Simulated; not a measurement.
# C₂H₉NOSi: a few steps of dynamics

What does C₂H₉NOSi do in its first 60 fs with a Langevin thermostat, with the temperature set to 1000 K?

Computed with an electronic-structure code, Gaussian basis. Level: PBE/6-31G* with D3(BJ) dispersion.

### 1 The relaxed structure

The geometry comes from an earlier relaxation with PBE0-D4 in a triple-zeta def2 set; it is a stationary point, not always the lowest conformer.

14 atoms, charge 0, spin multiplicity 1.

Atoms are counted from 1 here; the program's logs count them from 0.

Bond lengths: C1–O2 1.401 Å, C1–H6 1.090 Å, C1–H7 1.097 Å, C1–H8 1.100 Å, O2–C3 1.410 Å, C3–N4 1.430 Å, C3–H9 1.099 Å, C3–H10 1.093 Å, N4–Si5 1.727 Å, N4–H11 1.007 Å, Si5–H12 1.486 Å, Si5–H13 1.491 Å, Si5–H14 1.486 Å. Angles: O2–C1–H6 107.4°, O2–C1–H7 112.1°, O2–C1–H8 111.3°, H6–C1–H7 108.5°, H6–C1–H8 108.8°, H7–C1–H8 108.6°, C1–O2–C3 113.4°, O2–C3–N4 115.5°, O2–C3–H9 109.6°, O2–C3–H10 104.4°, N4–C3–H9 108.9°, N4–C3–H10 109.5°, H9–C3–H10 108.8°, C3–N4–Si5 122.4°, C3–N4–H11 114.6°, Si5–N4–H11 118.3°, N4–Si5–H12 107.4°, N4–Si5–H13 115.4° and more.

Geometry (Å):

```mol
C2H9NOSi
  3D, bonds by distance, orders not assigned

 14 13  0  0  0  0  0  0  0  0999 V2000
   -0.7965    1.8433    0.0502 C   0  0
    0.2916    1.2341    0.6897 O   0  0
    0.0149   -0.0713    1.1449 C   0  0
   -0.2192   -1.0434    0.1218 N   0  0
    1.0000   -1.5078   -1.0098 Si  0  0
   -0.5027    2.8644   -0.1922 H   0  0
   -1.0689    1.3284   -0.8796 H   0  0
   -1.6793    1.8746    0.7057 H   0  0
   -0.8518   -0.0495    1.8207 H   0  0
    0.9012   -0.3517    1.7189 H   0  0
   -1.1844   -1.1425   -0.1484 H   0  0
    2.2521   -1.7377   -0.2438 H   0  0
    1.2903   -0.5120   -2.0805 H   0  0
    0.5399   -2.7581   -1.6687 H   0  0
  1  2  8  0
  2  3  8  0
  3  4  8  0
  4  5  8  0
  1  6  8  0
  1  7  8  0
  1  8  8  0
  3  9  8  0
  3 10  8  0
  4 11  8  0
  5 12  8  0
  5 13  8  0
  5 14  8  0
M  END
```

### 2 The run

File in.yaml:

```yaml
crystal:
  periodic: [false, false, false]
  atoms:
    - {symbol: C, position_ang: [-0.796521, 1.843291, 0.050161]}
    - {symbol: O, position_ang: [0.291573, 1.234090, 0.689676]}
    - {symbol: C, position_ang: [0.014863, -0.071334, 1.144874]}
    - {symbol: N, position_ang: [-0.219191, -1.043354, 0.121789]}
    - {symbol: Si, position_ang: [1.000016, -1.507819, -1.009805]}
    - {symbol: H, position_ang: [-0.502716, 2.864375, -0.192246]}
    - {symbol: H, position_ang: [-1.068902, 1.328447, -0.879588]}
    - {symbol: H, position_ang: [-1.679281, 1.874635, 0.705737]}
    - {symbol: H, position_ang: [-0.851791, -0.049459, 1.820723]}
    - {symbol: H, position_ang: [0.901216, -0.351700, 1.718854]}
    - {symbol: H, position_ang: [-1.184409, -1.142463, -0.148397]}
    - {symbol: H, position_ang: [2.252088, -1.737700, -0.243841]}
    - {symbol: H, position_ang: [1.290271, -0.512023, -2.080473]}
    - {symbol: H, position_ang: [0.539887, -2.758087, -1.668663]}
basis:
  gaussian: {orbitals: "6-31G*"}
hamiltonian: {xc: {name: PBE}, dispersion: d3bj}
md: {timestep: 2 fs, n_steps: 30, ensemble: nvt_langevin, temperature: 1000, initial_velocities: maxwell_boltzmann, friction: 0.01, seed: 684}
```

On the command line:

```sh
$ dft run in.yaml --threads 4 --pin off --events-out ev --progress --plain --max-ram 10444MiB
```

The program printed, cut to the lines that bear on the results:

```text
Functional definition: PBE
  name "PBE"
  cite "Perdew, Burke & Ernzerhof, Phys. Rev. Lett. 77, 3865 (1996) doi:10.1103/PhysRevLett.77.3865"
  parent pbe
[...]
1259 factors; their error is unknown
[...]
mean field -13623.23417271 eV, -500.6446216873 hartree, gradient 1.8e-5 eV, S^2 0.000000; 0 other end points of the search recorded, 0 dependent functions left out
[...]
reference -13623.23420616 eV, -500.6446229165 hartree; 25, 25 occupied and 72, 72 virtual orbitals, 1259 factors
md step     0: t =     0.00 fs  T =   928.6 K  F+E_penalty+E_count = -13623.51892288 eV  E_kin = 1.680380 eV  (27 SCF iters)
[...]
md step     7: t =    14.00 fs  T =   577.8 K  F+E_penalty+E_count = -13622.65720630 eV  E_kin = 1.045595 eV  (29 SCF iters, 5 dispersion substeps)
[...]
md step    14: t =    28.00 fs  T =   615.8 K  F+E_penalty+E_count = -13622.65445335 eV  E_kin = 1.114443 eV  (30 SCF iters, 5 dispersion substeps)
[...]
md step    21: t =    42.00 fs  T =   713.8 K  F+E_penalty+E_count = -13622.54684086 eV  E_kin = 1.291707 eV  (27 SCF iters, 5 dispersion substeps)
[...]
md step    28: t =    56.00 fs  T =   951.9 K  F+E_penalty+E_count = -13622.34360141 eV  E_kin = 1.722671 eV  (29 SCF iters, 5 dispersion substeps)
[...]
md step    29: t =    58.00 fs  T =   887.9 K  F+E_penalty+E_count = -13622.29133306 eV  E_kin = 1.606786 eV  (30 SCF iters, 5 dispersion substeps)
[...]
md step    30: t =    60.00 fs  T =   747.3 K  F+E_penalty+E_count = -13622.13119532 eV  E_kin = 1.352287 eV  (30 SCF iters, 5 dispersion substeps)
Total energy: -13622.13122736 eV, -500.6040891934 hartree
Atom 0 at    -0.515922     1.837014    -0.185145 Å, force    -0.691783    -1.792364     0.052649 eV/Å
Atom 1 at     0.070905     1.465791     1.039667 Å, force     0.688108    -1.228800    -0.505377 eV/Å
Atom 2 at     0.106742    -0.028592     1.354345 Å, force    -2.329634     0.916968    -0.807923 eV/Å
Atom 3 at     0.049793    -1.061291     0.358014 Å, force     1.731602     0.850589    -0.274024 eV/Å
Atom 4 at     1.058912    -1.067822    -1.112434 Å, force     0.089849    -0.183276     0.914807 eV/Å
Atom 5 at     0.078216     2.574763    -0.575001 Å, force     1.465506     2.950507    -0.865370 eV/Å
Atom 6 at    -0.454848     1.150664    -1.027368 Å, force     0.224958    -1.181899     0.122342 eV/Å
Atom 7 at    -1.564974     2.091047    -0.271406 Å, force    -1.020223     0.590158     1.020286 eV/Å
Atom 8 at    -0.901122    -0.100358     1.789468 Å, force     0.413854    -0.405480     1.319930 eV/Å
Atom 9 at     0.997942    -0.145455     1.958116 Å, force     0.123315     0.035792     0.595304 eV/Å
Atom 10 at    -0.866822    -1.144557    -0.044473 Å, force    -1.111346    -0.148975     0.062707 eV/Å
Atom 11 at     2.542742    -1.270596    -0.827985 Å, force    -0.446870     0.126308    -0.155376 eV/Å
Atom 12 at     0.701900     0.184007    -1.835917 Å, force     0.668256    -0.138845    -0.682260 eV/Å
Atom 13 at     0.376245    -2.249808    -1.666994 Å, force     0.194408    -0.390684    -0.797696 eV/Å
Dipole moment:    -0.107966    -0.162203    -0.299287 e Å
```

It took 13 s on 4 threads of AMD EPYC 9R45, shared host; peak memory 0.64 GiB.

### 3 The trajectory

One row in 2; energies are counted from the first frame:

```tsv
time (fs)	T (K)	potential (meV)	Si5–H12 (Å)
0.0	929	0.0	1.486
4.0	566	821.2	1.384
8.0	378	1139.1	1.572
12.0	497	988.7	1.612
16.0	591	793.9	1.415
20.0	522	833.6	1.435
24.0	482	947.4	1.630
28.0	616	864.5	1.544
32.0	707	850.0	1.354
36.0	705	720.6	1.538
40.0	594	1059.0	1.693
44.0	791	785.6	1.549
48.0	689	1204.4	1.336
52.0	907	985.9	1.580
56.0	952	1175.3	1.716
60.0	747	1387.7	1.524
```

Positions (Å) and forces (eV/Å) at 60.0 fs:

```xyz
14

C    -0.516    1.837   -0.185   -0.692   -1.792    0.053
O     0.071    1.466    1.040    0.688   -1.229   -0.505
C     0.107   -0.029    1.354   -2.330    0.917   -0.808
N     0.050   -1.061    0.358    1.732    0.851   -0.274
Si    1.059   -1.068   -1.112    0.090   -0.183    0.915
H     0.078    2.575   -0.575    1.466    2.951   -0.865
H    -0.455    1.151   -1.027    0.225   -1.182    0.122
H    -1.565    2.091   -0.271   -1.020    0.590    1.020
H    -0.901   -0.100    1.789    0.414   -0.405    1.320
H     0.998   -0.145    1.958    0.123    0.036    0.595
H    -0.867   -1.145   -0.044   -1.111   -0.149    0.063
H     2.543   -1.271   -0.828   -0.447    0.126   -0.155
H     0.702    0.184   -1.836    0.668   -0.139   -0.682
H     0.376   -2.250   -1.667    0.194   -0.391   -0.798
```

### 4 Summary of results

| quantity | value |
| --- | --- |
| length | 30 steps of 2.0 fs |
| temperature, first and last frame | 929, 747 K |
| temperature, second half | mean 764 K, from 594 to 952 K |
| swing of the potential | 1388 meV |
| range of Si5–H12 | 1.336 to 1.716 Å |

In words: The temperature starts at 929 K and ranges from 378 to 952 K; in so small a system it swings widely. Si5–H12 swings most, by 0.38 Å; no bond breaks. A run of 60 fs gives no averages.
